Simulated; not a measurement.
# CdTe: Se on a Te site

What does Se on a Te site do to the electrons of CdTe (P3_121 host)? The defect is relaxed in a supercell and its densities are compared with the perfect crystal's.

Computed with an electronic-structure code (DFT PBE, scalar-relativistic, plane waves, PAW, unless a step's input says otherwise).

## Step 1: The starting structure

It takes space group P3_121 (No. 152, trigonal). Conventional cell: a = 4.624 Å, b = 4.624 Å, c = 10.500 Å, α = 90.00°, β = 90.00°, γ = 120.00°. Cd (site symmetry 2) has 4 Te at 2.89 to 2.91 Å in its first shell of neighbours. Te (site symmetry 2) is surrounded by 4 Cd at 2.89 to 2.91 Å.

As a file:

```
Cd Te
1.0
    13.87208    0.00000    0.00000
    -6.93604   12.01357    0.00000
     0.00000    0.00000   10.50007
Cd Te
27 27
Direct
  0.16871 0.00000 0.33333
  0.16871 0.33333 0.33333
  0.16871 0.66667 0.33333
  0.50204 0.00000 0.33333
  0.50204 0.33333 0.33333
  0.50204 0.66667 0.33333
  0.83537 0.00000 0.33333
  0.83537 0.33333 0.33333
  0.83537 0.66667 0.33333
  0.00000 0.16871 0.66667
  0.00000 0.50204 0.66667
  0.00000 0.83537 0.66667
  0.33333 0.16871 0.66667
  0.33333 0.50204 0.66667
  0.33333 0.83537 0.66667
  0.66667 0.16871 0.66667
  0.66667 0.50204 0.66667
  0.66667 0.83537 0.66667
  0.16463 0.16463 0.00000
  0.16463 0.49796 0.00000
  0.16463 0.83129 0.00000
  0.49796 0.16463 0.00000
  0.49796 0.49796 0.00000
  0.49796 0.83129 0.00000
  0.83129 0.16463 0.00000
  0.83129 0.49796 0.00000
  0.83129 0.83129 0.00000
  0.16755 0.00000 0.83333
  0.16755 0.33333 0.83333
  0.16755 0.66667 0.83333
  0.50088 0.00000 0.83333
  0.50088 0.33333 0.83333
  0.50088 0.66667 0.83333
  0.83421 0.00000 0.83333
  0.83421 0.33333 0.83333
  0.83421 0.66667 0.83333
  0.00000 0.16755 0.16667
  0.00000 0.50088 0.16667
  0.00000 0.83421 0.16667
  0.33333 0.16755 0.16667
  0.33333 0.50088 0.16667
  0.33333 0.83421 0.16667
  0.66667 0.16755 0.16667
  0.66667 0.50088 0.16667
  0.66667 0.83421 0.16667
  0.16579 0.16579 0.50000
  0.16579 0.49912 0.50000
  0.16579 0.83245 0.50000
  0.49912 0.16579 0.50000
  0.49912 0.49912 0.50000
  0.49912 0.83245 0.50000
  0.83245 0.16579 0.50000
  0.83245 0.49912 0.50000
  0.83245 0.83245 0.50000
```

The runs take a perfect supercell of 54 atoms; the defect goes to fractional position (0.168, 0.000, 0.833).

## Step 2: The perfect supercell

The input, input.yaml:

```yaml
crystal:
  lattice:
    - [13.872079, 0.0, 0.0]
    - [-6.936039, 12.013573, 0.0]
    - [0.0, 0.0, 10.500072]
  atoms:
    - { symbol: Cd, position: [0.168706, 0.0, 0.333333] }
    - { symbol: Cd, position: [0.168706, 0.333333, 0.333333] }
    - { symbol: Cd, position: [0.168706, 0.666667, 0.333333] }
    - { symbol: Cd, position: [0.502039, 0.0, 0.333333] }
    - { symbol: Cd, position: [0.502039, 0.333333, 0.333333] }
    - { symbol: Cd, position: [0.502039, 0.666667, 0.333333] }
    - { symbol: Cd, position: [0.835372, 0.0, 0.333333] }
    - { symbol: Cd, position: [0.835372, 0.333333, 0.333333] }
    - { symbol: Cd, position: [0.835372, 0.666667, 0.333333] }
    - { symbol: Cd, position: [0.0, 0.168706, 0.666667] }
    - { symbol: Cd, position: [0.0, 0.502039, 0.666667] }
    - { symbol: Cd, position: [0.0, 0.835372, 0.666667] }
    - { symbol: Cd, position: [0.333333, 0.168706, 0.666667] }
    - { symbol: Cd, position: [0.333333, 0.502039, 0.666667] }
    - { symbol: Cd, position: [0.333333, 0.835372, 0.666667] }
    - { symbol: Cd, position: [0.666667, 0.168706, 0.666667] }
    - { symbol: Cd, position: [0.666667, 0.502039, 0.666667] }
    - { symbol: Cd, position: [0.666667, 0.835372, 0.666667] }
    - { symbol: Cd, position: [0.164628, 0.164628, 0.0] }
    - { symbol: Cd, position: [0.164628, 0.497961, 0.0] }
    - { symbol: Cd, position: [0.164628, 0.831294, 0.0] }
    - { symbol: Cd, position: [0.497961, 0.164628, 0.0] }
    - { symbol: Cd, position: [0.497961, 0.497961, 0.0] }
    - { symbol: Cd, position: [0.497961, 0.831294, 0.0] }
    - { symbol: Cd, position: [0.831294, 0.164628, 0.0] }
    - { symbol: Cd, position: [0.831294, 0.497961, 0.0] }
    - { symbol: Cd, position: [0.831294, 0.831294, 0.0] }
    - { symbol: Te, position: [0.167548, 0.0, 0.833333] }
    - { symbol: Te, position: [0.167548, 0.333333, 0.833333] }
    - { symbol: Te, position: [0.167548, 0.666667, 0.833333] }
    - { symbol: Te, position: [0.500881, 0.0, 0.833333] }
    - { symbol: Te, position: [0.500881, 0.333333, 0.833333] }
    - { symbol: Te, position: [0.500881, 0.666667, 0.833333] }
    - { symbol: Te, position: [0.834214, 0.0, 0.833333] }
    - { symbol: Te, position: [0.834214, 0.333333, 0.833333] }
    - { symbol: Te, position: [0.834214, 0.666667, 0.833333] }
    - { symbol: Te, position: [0.0, 0.167548, 0.166667] }
    - { symbol: Te, position: [0.0, 0.500881, 0.166667] }
    - { symbol: Te, position: [0.0, 0.834214, 0.166667] }
    - { symbol: Te, position: [0.333333, 0.167548, 0.166667] }
    - { symbol: Te, position: [0.333333, 0.500881, 0.166667] }
    - { symbol: Te, position: [0.333333, 0.834214, 0.166667] }
    - { symbol: Te, position: [0.666667, 0.167548, 0.166667] }
    - { symbol: Te, position: [0.666667, 0.500881, 0.166667] }
    - { symbol: Te, position: [0.666667, 0.834214, 0.166667] }
    - { symbol: Te, position: [0.165786, 0.165786, 0.5] }
    - { symbol: Te, position: [0.165786, 0.499119, 0.5] }
    - { symbol: Te, position: [0.165786, 0.832452, 0.5] }
    - { symbol: Te, position: [0.499119, 0.165786, 0.5] }
    - { symbol: Te, position: [0.499119, 0.499119, 0.5] }
    - { symbol: Te, position: [0.499119, 0.832452, 0.5] }
    - { symbol: Te, position: [0.832452, 0.165786, 0.5] }
    - { symbol: Te, position: [0.832452, 0.499119, 0.5] }
    - { symbol: Te, position: [0.832452, 0.832452, 0.5] }
basis:
  ecutwfc: 420
  fft_grid_basis: typed
kpoints:
  mp_grid: { grid: [3, 3, 1] }
hamiltonian:
  xc: pbe
  pseudopotentials: { kind: paw }
scf:
  occupations: { method: gaussian, width: 0.05 }
output:
  forces: true
  stress: false
  eigenvalues: true
  bader: false
  write_density: true
  volumetric_format: npy
```

Run with:

```bash
dft run input.yaml --threads 8 --pin off --max-ram 16384MiB --backend cpu --events-out ev --progress --plain --runs-dir out
```

What it wrote (excerpt; [...] marks lines left out):

```text
Warning: the atoms were moved onto the symmetric positions of the space group found under crystal.symmetry.tolerance 1.0e-5 (fractional; no operation is sought that the atoms, as they stand in a round, miss by more than twice it, and no atom is moved by as much as it), and the run uses [...]
Warning: RAYON_NUM_THREADS=8 ignored (pool sized by the plan → 8); use --threads N
[...]
Pseudopotentials: kind: paw
Pseudopotential: Cd, paw, valence charge 20, recommended cutoff 420 eV (normal), Cd.paw
Pseudopotential: Te, paw, valence charge 16, recommended cutoff 420 eV (normal), Te.paw
Functional definition: PBE
[...]
Crystal: 54 atoms, lattice volume = 1749.871 Å³
Basis set: ecut = 420 eV, 34145 PW (Γ), exchange–correlation on 192×192×144 points (8 copies of the dense FFT grid, shifted against one another)
[...]
SCF iter   7: F=-411347.693443 eV  HF=-411347.693443 eV  |F-HF|=1.75e-9  |Δ(HF+E_count)|=   8.25e-8  Δρ=5.52e-7  dr2=4.81e-9  ethr=1.03e-11  ⟨swp⟩=12.0  Hψ=7510  notcnv=0
[...]
SCF converged after 7 iterations
Free energy (F): -411347.693443 eV
[...]
E sigma→0 (E₀):  -411347.687717 eV
Entropy (-TS):   -0.011451 eV (-0.212 meV/atom)
Fermi energy:    8.224600 eV
[...]
--- Forces (eV/Å), atoms counted from 1 ---
  atom   1  Cd    -0.00152249     0.00000000     0.00000000
  atom   2  Cd    -0.00152249     0.00000000     0.00000000
  atom   3  Cd    -0.00152249     0.00000000     0.00000000
  atom   4  Cd    -0.00152249     0.00000000    -0.00000000
  atom   5  Cd    -0.00152249     0.00000000    -0.00000000
  atom   6  Cd    -0.00152249     0.00000000    -0.00000000
  atom   7  Cd    -0.00152249     0.00000000    -0.00000000
  atom   8  Cd    -0.00152249     0.00000000    -0.00000000
[...]
--- Band table (eV) ---
[...]
```

It took 50 s on 8 threads of Intel Xeon Platinum 8259CL at 2.50GHz (Skylake/Cascade Lake), shared host; peak memory 9.8 GiB.

## Step 3: Relaxing the defect cell


input.yaml, as its differences from that of step 2:

```diff
@@ -17,4 +17,4 @@
     - { symbol: Cd, position: [0.0, 0.502039, 0.666667] }
-    - { symbol: Cd, position: [0.0, 0.835372, 0.666667] }
-    - { symbol: Cd, position: [0.333333, 0.168706, 0.666667] }
+    - { symbol: Cd, position: [-0.0030613333, 0.8366721824, 0.6643967579], spin: 0.5 }
+    - { symbol: Cd, position: [0.3386842021, 0.1723091238, 0.66856762], spin: 0.5 }
     - { symbol: Cd, position: [0.333333, 0.502039, 0.666667] }
@@ -24,5 +24,5 @@
     - { symbol: Cd, position: [0.666667, 0.835372, 0.666667] }
-    - { symbol: Cd, position: [0.164628, 0.164628, 0.0] }
+    - { symbol: Cd, position: [0.160841167, 0.1645912218, 0.0034166965], spin: 0.5 }
     - { symbol: Cd, position: [0.164628, 0.497961, 0.0] }
-    - { symbol: Cd, position: [0.164628, 0.831294, 0.0] }
+    - { symbol: Cd, position: [0.1572474683, 0.8292710972, 0.0017612995], spin: 0.5 }
     - { symbol: Cd, position: [0.497961, 0.164628, 0.0] }
@@ -33,3 +33,3 @@
     - { symbol: Cd, position: [0.831294, 0.831294, 0.0] }
-    - { symbol: Te, position: [0.167548, 0.0, 0.833333] }
+    - { symbol: Se, position: [0.1665420413, 0.0023272502, 0.8336151093], spin: 0.5 }
     - { symbol: Te, position: [0.167548, 0.333333, 0.833333] }
@@ -60,2 +60,4 @@
     - { symbol: Te, position: [0.832452, 0.832452, 0.5] }
+magnetization:
+  spin_polarized: true
 basis:
@@ -73,5 +75,10 @@
   stress: false
-  eigenvalues: true
+  eigenvalues: false
   bader: false
-  write_density: true
+  write_density: false
   volumetric_format: npy
+  populations: true
+relax:
+  adjacent_minimum: "off"
+  max_steps: 30
+  f_tol: 0.05
```

Run with:

```bash
dft run input.yaml --threads 8 --pin off --max-ram 16384MiB --backend cpu --events-out ev --progress --plain --runs-dir out
```

What it wrote:

```text
settings of this run that can trade accuracy for cost: output.eigenvalues: false. Do not mix this run's numbers with those of runs without the same settings; the input reference describes each key
Warning: RAYON_NUM_THREADS=8 ignored (pool sized by the plan → 8); use --threads N
Engine: dft, x86_64-unknown-linux-gnu
[... 2 set-up lines as earlier in the session ...]
Pseudopotential: Se, paw, valence charge 16, recommended cutoff 420 eV (normal), Se.paw
[... 2 set-up lines as earlier in the session ...]
  parameter kappa = 0.804
  parameter beta = 0.06672455060314922
  exchange = pbe_x(kappa = kappa, mu = beta*pi^2/3)
  correlation = pbe_c(beta = beta)
Crystal: 54 atoms, lattice volume = 1749.871 Å³
Basis set: ecut = 420 eV, 34145 PW (Γ), exchange–correlation on 192×192×144 points (8 copies of the dense FFT grid, shifted against one another)
Bands: 585, of which v1, the nominal top of the filled ones, is band 486 counted from 1 (485 counted from 0)
Symmetry: 1 space group operations
Space group: P1 (ITA 1), of the structure as read, at distance tolerance 1.2e-4 Å
Magnetic group: BNS 1.1 (UNI 1), of the structure as read, at distance tolerance 1.2e-4 Å
k-points: 5 of 9 (time reversal used)
Non-local potential: Cd, projectors of the file, l = 0: 3, l = 1: 2, l = 2: 2, l = 3: 1
Non-local potential: Se, projectors of the file, l = 0: 2, l = 1: 2, l = 2: 3, l = 3: 1
Non-local potential: Te, projectors of the file, l = 0: 2, l = 1: 2, l = 2: 2, l = 3: 2
PAW form: soft (Blöchl's): semilocal exchange-correlation on the pseudo side does not see the compensation charge
PAW one-centre angular grid: Cd, 590 points (default); XC on 64 Gauss nodes
PAW one-centre angular grid: Se, 590 points (default); XC on 64 Gauss nodes
PAW one-centre angular grid: Te, 590 points (default); XC on 64 Gauss nodes
Initial density: superposition of atomic densities (chi_scale 0.1, normalization cell, long waves kept (reshape's long-wave potential 0.35 eV rms))
Starting moments: Σ|m| = 2.5 μB on 5 of 54 sites
Initial wavefunctions: pseudopotential atomic-orbital guess
Functional: x = pbe(κ = 0.804, μ = 0.2195149727645171), c = pbe(β = 0.06672455060314922)
SCF iter   1: F=—  HF=-409847.129514 eV  |F-HF|=—  |Δ(HF+E_count)|=         —  Δρ=1.79e-2 (↑1.79e-2 ↓1.46e-2)  dr2=5.53e1  dr2_m=1.17e0  M=0.454 μB ∫|m|=0.533 μB  β_m=0.30  ethr=3.10e-3  ⟨swp⟩=6.0  Hψ=20682  notcnv=0  defer=355
preconditioner: auto → Kerker (q_TF=auto, 2.474 Å⁻¹)  [metal: Δε(μ)=0.017 eV  Ē_g=10.510 eV  σ=0.050 eV  W_gap=0.19  n_scr=464 (ndim 8)  ℏωp=19.6 eV  f_vac=0.046  D(μ)=11.45/eV (n_scr^D=44)]
spin=Collinear: Kerker preconditioning applied to the charge; magnetization (m = ρ↑ − ρ↓) channel mixes plain (no charge-response kernel on spin).
SCF iter   2: F=—  HF=-409842.692185 eV  |F-HF|=—  |Δ(HF+E_count)|=    4.44e0  Δρ=1.29e-2 (↑1.29e-2 ↓1.03e-2)  dr2=2.53e1  dr2_m=6.01e-1  M=0.222 μB ∫|m|=0.353 μB  β_m=0.30  ethr=3.10e-3  ⟨swp⟩=2.0  Hψ=8686  notcnv=0  defer=567
SCF iter   3: F=—  HF=-409837.951522 eV  |F-HF|=—  |Δ(HF+E_count)|=    4.74e0  Δρ=6.84e-3 (↑6.84e-3 ↓6.06e-3)  dr2=5.29e0  dr2_m=3.07e-1  M=0.126 μB ∫|m|=0.192 μB  β_m=0.30  ethr=2.60e-3  ⟨swp⟩=2.0  Hψ=7443  notcnv=0  defer=671
SCF iter   4: F=—  HF=-409837.078597 eV  |F-HF|=—  |Δ(HF+E_count)|=   8.73e-1  Δρ=4.46e-3 (↑4.10e-3 ↓4.46e-3)  dr2=1.99e0  dr2_m=1.57e-1  M=0.068 μB ∫|m|=0.123 μB  β_m=0.30  ethr=5.44e-4  ⟨swp⟩=3.0  Hψ=10618  notcnv=0  defer=906
SCF iter   5: F=—  HF=-409836.949210 eV  |F-HF|=—  |Δ(HF+E_count)|=   1.29e-1  Δρ=2.65e-3 (↑2.65e-3 ↓2.41e-3)  dr2=9.34e-1  dr2_m=7.93e-2  M=0.055 μB ∫|m|=0.101 μB  β_m=0.30  ethr=2.05e-4  ⟨swp⟩=2.0  Hψ=8808  notcnv=0  defer=906
SCF iter   6: F=—  HF=-409836.891242 eV  |F-HF|=—  |Δ(HF+E_count)|=   5.80e-2  Δρ=2.15e-3 (↑2.15e-3 ↓1.86e-3)  dr2=5.58e-1  dr2_m=4.02e-2  M=0.037 μB ∫|m|=0.076 μB  β_m=0.30  ethr=9.61e-5  ⟨swp⟩=2.0  Hψ=6780  notcnv=0  defer=906
[... 129 lines left out ...]
    - { symbol: Se, position: [0.16702513474883748, -3.5721478339062755e-5, 0.8333159550877326] }
    - { symbol: Te, position: [0.16727782136640731, 0.3317390394719626, 0.8334495218833818] }
    - { symbol: Te, position: [0.16738513677526515, 0.6680711583074345, 0.8332922993998569] }
    - { symbol: Te, position: [0.5019344217072098, 0.0004171594437319927, 0.8333298539659558] }
    - { symbol: Te, position: [0.49910038596872286, 0.3316829347119811, 0.8333907300470178] }
    - { symbol: Te, position: [0.5004474838311139, 0.6666711419993282, 0.8336628609550859] }
    - { symbol: Te, position: [0.8331107468630431, 0.00012895428295470264, 0.8336694770532525] }
    - { symbol: Te, position: [0.8340236399743124, 0.33358332836234517, 0.8334495166908061] }
    - { symbol: Te, position: [0.8359051424267694, 0.668710682075105, 0.8333804572890925] }
    - { symbol: Te, position: [0.0022365283454950924, 0.16517537082116518, 0.16470521149634582] }
    - { symbol: Te, position: [-0.00013047590075843107, 0.5014205972946504, 0.16677132040363823] }
    - { symbol: Te, position: [0.0011676776287326551, 0.8366490586420122, 0.1644734657424867] }
    - { symbol: Te, position: [0.3319112973141112, 0.16580638174014803, 0.1641641518700499] }
    - { symbol: Te, position: [0.33290797724783244, 0.5001789347271921, 0.1668779265299082] }
    - { symbol: Te, position: [0.33102685800998927, 0.8370198688265629, 0.1648656445334024] }
    - { symbol: Te, position: [0.667054161078297, 0.16762439377888833, 0.16788049388873935] }
    - { symbol: Te, position: [0.6667241473473069, 0.5010958054408636, 0.16750887555195867] }
    - { symbol: Te, position: [0.665643253994056, 0.8338763377406248, 0.16779358967040126] }
    - { symbol: Te, position: [0.16477625418847897, 0.16411868479153524, 0.5022513626711409] }
    - { symbol: Te, position: [0.16601099264220484, 0.49962520819009554, 0.4997787913920661] }
    - { symbol: Te, position: [0.16623817075161246, 0.8339547313875874, 0.5022535160278352] }
    - { symbol: Te, position: [0.49452112101673756, 0.1638365273428005, 0.5022166371511723] }
    - { symbol: Te, position: [0.49898736946246003, 0.49851642286635056, 0.5001050779190133] }
    - { symbol: Te, position: [0.4992276079610606, 0.8324316605864786, 0.4990773014770209] }
    - { symbol: Te, position: [0.8322473111430946, 0.16611912877072876, 0.49888239464695194] }
    - { symbol: Te, position: [0.8327788740624166, 0.5002535046253086, 0.49981211509064594] }
    - { symbol: Te, position: [0.8368627081657953, 0.8351031576814825, 0.5024369240610089] }
--- Löwdin populations: 54 sites ---
  site symbol       q [e]    m [muB]
     0     Cd     18.9015     0.0000
     1     Cd     18.9049    -0.0000
     2     Cd     18.9050     0.0000
     3     Cd     18.9038    -0.0000
     4     Cd     18.9050     0.0000
     5     Cd     18.9005     0.0000
     6     Cd     18.9041    -0.0000
     7     Cd     18.9003    -0.0000
     8     Cd     18.9048     0.0000
     9     Cd     18.9015     0.0000
    10     Cd     18.9033    -0.0000
    11     Cd     18.8891    -0.0000
    12     Cd     18.8909     0.0000
    13     Cd     18.9036    -0.0000
    14     Cd     18.9017     0.0000
    15     Cd     18.9044    -0.0000
    16     Cd     18.9054     0.0000
    17     Cd     18.9045     0.0000
    18     Cd     18.8889     0.0000
    19     Cd     18.9056    -0.0000
    20     Cd     18.8913     0.0000
    21     Cd     18.9014     0.0000
    22     Cd     18.9037     0.0000
    23     Cd     18.9045    -0.0000
    24     Cd     18.9043    -0.0000
    25     Cd     18.9033    -0.0000
    26     Cd     18.9017     0.0000
    27     Se     16.9904    -0.0000
    28     Te     16.8812     0.0000
    29     Te     16.8803     0.0000
    30     Te     16.8902     0.0000
    31     Te     16.8810     0.0000
    32     Te     16.8846    -0.0000
    33     Te     16.8914    -0.0000
    34     Te     16.8844     0.0000
    35     Te     16.8817     0.0000
    36     Te     16.8782     0.0000
    37     Te     16.8843    -0.0000
    38     Te     16.8898    -0.0000
    39     Te     16.8882    -0.0000
    40     Te     16.8844    -0.0000
    41     Te     16.8797     0.0000
    42     Te     16.8870    -0.0000
    43     Te     16.8824     0.0000
    44     Te     16.8856     0.0000
    45     Te     16.8900     0.0000
    46     Te     16.8824    -0.0000
    47     Te     16.8888    -0.0000
    48     Te     16.8797     0.0000
    49     Te     16.8839    -0.0000
    50     Te     16.8866     0.0000
    51     Te     16.8859     0.0000
    52     Te     16.8838    -0.0000
    53     Te     16.8787     0.0000
  spilling = 0.005840 (of n_electrons = 972.000000)
settings of this run that can trade accuracy for cost: output.eigenvalues: false. Do not mix this run's numbers with those of runs without the same settings; the input reference describes each key
```

It took 11 min on 8 threads of Intel Xeon Platinum 8259CL at 2.50GHz (Skylake/Cascade Lake), shared host; peak memory 11 GiB.

| step | energy from step 1 (eV) | largest force component (eV/Å) |
| --- | --- | --- |
| 1 | 0.000 | 0.483 |
| 2 | -0.216 | 0.101 |
| 3 | -0.230 | 0.031 |

(Continued in part 2 of 3.)
